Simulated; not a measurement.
**C₂H₇GeNO: reading failed and doubtful runs**

Aim: try 3 inputs for C₂H₇GeNO as typed, read how each ends, and find what has to change.

Computed with an electronic-structure code, Gaussian basis. Level: the settings change from run to run.

### 1 The molecule

The structure was relaxed beforehand with PBE0-D4 in a triple-zeta def2 set.

SMILES `C[N](C)[Ge][OH]`, 12 atoms, charge 0, spin multiplicity 1.

Atoms are counted from 1 here; the program's logs count them from 0.

Bond lengths: C1–N2 1.437 Å, C1–H6 1.099 Å, C1–H7 1.092 Å, C1–H8 1.098 Å, N2–C3 1.443 Å, N2–Ge4 1.842 Å, C3–H9 1.094 Å, C3–H10 1.098 Å, C3–H11 1.098 Å, Ge4–O5 1.793 Å, O5–H12 0.961 Å. Angles: N2–C1–H6 111.6°, N2–C1–H7 111.8°, N2–C1–H8 111.2°, H6–C1–H7 107.5°, H6–C1–H8 107.4°, H7–C1–H8 107.1°, C1–N2–C3 112.7°, C1–N2–Ge4 129.8°, C3–N2–Ge4 117.5°, N2–C3–H9 110.3°, N2–C3–H10 111.6°, N2–C3–H11 111.6°, H9–C3–H10 107.9°, H9–C3–H11 107.8°, H10–C3–H11 107.5°, N2–Ge4–O5 101.9°, Ge4–O5–H12 117.7°.

### 2 Try 1

Contents of in.yaml:

```yaml
crystal:
  periodic: [false, false, false]
  atoms:
    - {symbol: C, position_ang: [-0.378526, 0.295477, 0.584826]}
    - {symbol: N, position_ang: [0.111584, -0.135848, -0.150127]}
    - {symbol: C, position_ang: [0.448154, -0.895249, 0.115287]}
    - {symbol: Ge, position_ang: [0.360502, 0.239618, -1.164133]}
    - {symbol: O, position_ang: [-0.144543, 1.189880, -1.184110]}
    - {symbol: H, position_ang: [0.079753, 0.415540, 1.016815]}
    - {symbol: H, position_ang: [-0.564440, 1.015270, 0.298288]}
    - {symbol: H, position_ang: [-0.834012, -0.070535, 0.720433]}
    - {symbol: H, position_ang: [0.697205, -1.188041, -0.445412]}
    - {symbol: H, position_ang: [-0.110097, -1.288802, 0.302846]}
    - {symbol: H, position_ang: [0.939312, -0.851046, 0.723836]}
    - {symbol: H, position_ang: [-0.415697, 1.622205, -0.696272]}
basis:
  gaussian: {orbitals: x2c-TZVPPall}
magnetization: {spin_polarized: true, initial_magnetization: 0}
hamiltonian: {xc: {name: B2GP-PLYP}}
output: {forces: true}
```

Run with:

```
dft run in.yaml --threads 4 --pin off --events-out ev --progress --plain --max-ram 10444MiB
```

Log:

```text
Functional definition: B2GP-PLYP
  name "B2GP-PLYP"
  cite "Karton, Tarnopolsky, Lamère, Schatz & Martin, J. Phys. Chem. A 112, 12868 (2008) doi:10.1021/jp801805p"
  cite "Becke, Phys. Rev. A 38, 3098 (1988) doi:10.1103/PhysRevA.38.3098"
  cite "Lee, Yang & Parr, Phys. Rev. B 37, 785 (1988) doi:10.1103/PhysRevB.37.785"
  parameter a = 0.65
  parameter c = 0.36
  exchange = (1 - a)*b88_x + a*exact_x
  correlation = (1 - c)*lyp_c + c*(mp2_os + mp2_ss)
1566 factors; integrals over basis functions are off by at most 7.9e-4 eV
mean field evaluation 1: about -62636.8089 eV, gradient 1.1e2 eV
mean field evaluation 2: about -62637.0893 eV, gradient 1.1e2 eV
mean field evaluation 4: about -62670.9286 eV, gradient 2.2e1 eV
mean field evaluation 8: about -62672.1973 eV, gradient 4.8e-1 eV
mean field evaluation 16: about -62672.2155 eV, gradient 6.8e-4 eV
mean field -62672.21545977 eV, -2303.1614373932 hartree, gradient 9.1e-6 eV, S^2 0.000000; 2 other end points of the search recorded, 0 dependent functions left out
13 core orbitals not correlated: weight in the atoms' cores, before any rotation towards them, 0.997 or more for the frozen orbitals, at most 0.002 for the correlated occupied ones
reference -62672.21556345 eV, -2303.1614412034 hartree; 20, 20 occupied and 237, 237 virtual orbitals, 1566 factors
second order -34.03175206 eV of doubles, -0.00000000 eV of singles
the calculation of the forces begins
mean field evaluation 32: about -62672.2155 eV, gradient 9.1e-6 eV
Total energy: -62684.46699419 eV, -2303.6116729788 hartree
Relativity: scalar
Atom 0 at    -0.378526     0.295477     0.584826 Å, force    -8.477732    51.709195    -8.986851 eV/Å
Atom 1 at     0.111584    -0.135848    -0.150127 Å, force   -38.525454    30.585987    35.462106 eV/Å
Atom 2 at     0.448154    -0.895249     0.115287 Å, force    43.269566   -69.046246    44.605138 eV/Å
Atom 3 at     0.360502     0.239618    -1.164133 Å, force   101.907213   -89.088843  -124.421850 eV/Å
Atom 4 at    -0.144543     1.189880    -1.184110 Å, force   -61.338505   126.493159   -31.973537 eV/Å
Atom 5 at     0.079753     0.415540     1.016815 Å, force    43.670757    12.641872    48.016597 eV/Å
Atom 6 at    -0.564440     1.015270     0.298288 Å, force    -9.254645    21.235889    -2.723489 eV/Å
Atom 7 at    -0.834012    -0.070535     0.720433 Å, force   -65.966622   -49.298595    22.905756 eV/Å
Atom 8 at     0.697205    -1.188041    -0.445412 Å, force    22.475948   -28.733761   -37.791206 eV/Å
Atom 9 at    -0.110097    -1.288802     0.302846 Å, force   -31.983876   -28.973341    13.521517 eV/Å
Atom 10 at     0.939312    -0.851046     0.723836 Å, force    18.107466    -0.762349    21.159050 eV/Å
Atom 11 at    -0.415697     1.622205    -0.696272 Å, force   -13.884116    23.237032    20.226770 eV/Å
Dipole moment:    -0.429761     0.341261     0.759576 e Å
```

It took 24 s on 4 threads of Intel Xeon 6975P-C, shared host; peak memory 1.5 GiB.

What is wrong: The run converged, but a converged run isn't a right one. The geometry is squeezed well below its size. The shortest distance is 0.60 Å (C1–H8), against 0.96 Å in the relaxed molecule. Its energy is no property of the relaxed molecule. Cure: use the relaxed coordinates.

### 3 Try 2

Contents of in.yaml:

```yaml
crystal:
  periodic: [false, false, false]
  atoms:
    - {symbol: C, position_ang: [-0.540752, 0.492461, 0.835465]}
    - {symbol: N, position_ang: [0.159405, -0.194068, -0.214467]}
    - {symbol: C, position_ang: [0.640219, -1.492081, 0.192145]}
    - {symbol: Ge, position_ang: [0.515003, 0.342312, -1.940222]}
    - {symbol: O, position_ang: [-0.206489, 1.983134, -1.973517]}
    - {symbol: H, position_ang: [0.113933, 0.692566, 1.694691]}
    - {symbol: H, position_ang: [-0.940733, 1.450386, 0.497146]}
    - {symbol: H, position_ang: [-1.390020, -0.100764, 1.200722]}
    - {symbol: H, position_ang: [1.162009, -1.980069, -0.636303]}
    - {symbol: H, position_ang: [-0.183495, -2.148003, 0.504743]}
    - {symbol: H, position_ang: [1.341874, -1.418410, 1.034051]}
    - {symbol: H, position_ang: [-0.593852, 2.317436, -1.160454]}
basis:
  gaussian: {orbitals: cc-pVTZ-DK}
hamiltonian: {xc: {name: wB97M-V}, dispersion: d4}
output: {forces: true}
```

The command is unchanged.

Log:

```text
Error: invalid value for `hamiltonian.dispersion`: no damping is tabulated for this functional; type it, or the functional that lends it
```

Wall time 0.05 s (4 threads of Intel Xeon 6975P-C, shared host).

Diagnosis: The program refused the input. The dispersion term doesn't go with the functional. Fix: leave the dispersion key out, since this functional holds its own nonlocal correlation.

### 4 Try 3

Contents of in.yaml:

```yaml
crystal:
  periodic: [false, false, false]
  atoms:
    - {symbol: C, position_ang: [-1.189654, 1.083414, 1.838024]}
    - {symbol: N, position_ang: [0.350691, -0.426951, -0.471827]}
    - {symbol: C, position_ang: [1.408482, -3.282579, 0.422718]}
    - {symbol: Ge, position_ang: [1.133007, 0.753087, -4.268489]}
    - {symbol: O, position_ang: [-0.454276, 4.362895, -4.341737]}
    - {symbol: H, position_ang: [0.250652, 1.523645, 3.728320]}
    - {symbol: H, position_ang: [-2.069613, 3.190849, 1.093721]}
    - {symbol: H, position_ang: [-3.058044, -0.221680, 2.641588]}
    - {symbol: H, position_ang: [2.556419, -4.356151, -1.399867]}
    - {symbol: H, position_ang: [-0.403690, -4.725607, 1.110436]}
    - {symbol: H, position_ang: [2.952122, -3.120502, 2.274913]}
    - {symbol: H, position_ang: [-1.306475, 5.098360, -2.552999]}
basis:
  gaussian: {orbitals: cc-pVTZ}
magnetization: {spin_polarized: true, initial_magnetization: 2}
hamiltonian: {xc: {name: HF}}
correlation: {method: mp2, electrons: outside_noble_gas}
```

Same command.

Log:

```text
Functional definition: HF
  name "HF"
  cite "Fock, Z. Phys. 61, 126 (1930) doi:10.1007/BF01340294"
  parent pbe
  exchange = exact_x
  correlation = 0
1464 factors; integrals over basis functions are off by at most 1.2e-3 eV
mean field evaluation 1: about -62084.2904 eV, gradient 5.5e1 eV
mean field evaluation 2: about -62084.2948 eV, gradient 5.5e1 eV
mean field evaluation 4: about -62057.1601 eV, gradient 6.0e1 eV
mean field evaluation 8: about -62102.9038 eV, gradient 2.8e1 eV
mean field evaluation 16: about -62129.6779 eV, gradient 5.2e0 eV
mean field evaluation 32: about -62134.3224 eV, gradient 2.8e-3 eV
mean field evaluation 64: about -62128.9176 eV, gradient 2.6e1 eV
mean field evaluation 96: about -62127.5035 eV, gradient 7.1e0 eV
mean field evaluation 128: about -62136.0939 eV, gradient 5.3e-6 eV
mean field evaluation 160: about -62136.0798 eV, gradient 1.2e-1 eV
mean field evaluation 192: about -62135.9785 eV, gradient 2.0e0 eV
mean field evaluation 224: about -62135.9654 eV, gradient 3.9e-1 eV
mean field evaluation 256: about -62135.9663 eV, gradient 6.0e-2 eV
Error: SIGTERM received: run cancelled behind 282 evaluations of the mean field
```

Run time: 91 s. Hardware: 4 threads of Intel Xeon 6975P-C, shared host.

What is wrong: Time ran out. The geometry is stretched to more than twice its size. The shortest distance is 2.11 Å (O5–H12), against 0.96 Å in the relaxed molecule. It also asks for charge 0 and multiplicity 3, another species or state than the molecule above. Cure: use the relaxed coordinates, and set charge and spin to those of the species named.

### 5 Summary

```tsv
try	level	ended	cause	time
1	B2GP-PLYP/x2c-TZVPPall	converged	the geometry is squeezed well below its size	24 s
2	wB97M-V/cc-pVTZ-DK	refused	the dispersion term doesn't go with the functional	0.05 s
3	MP2/cc-pVTZ	timeout	the geometry is stretched to more than twice its size	91 s
```

**Reading.** 1 converged, 1 refused, 1 timeout. A refusal costs next to no computing time. The dangerous case is the input that converges on a wrong geometry, charge, spin, basis or grid: often only a look at the input shows it.
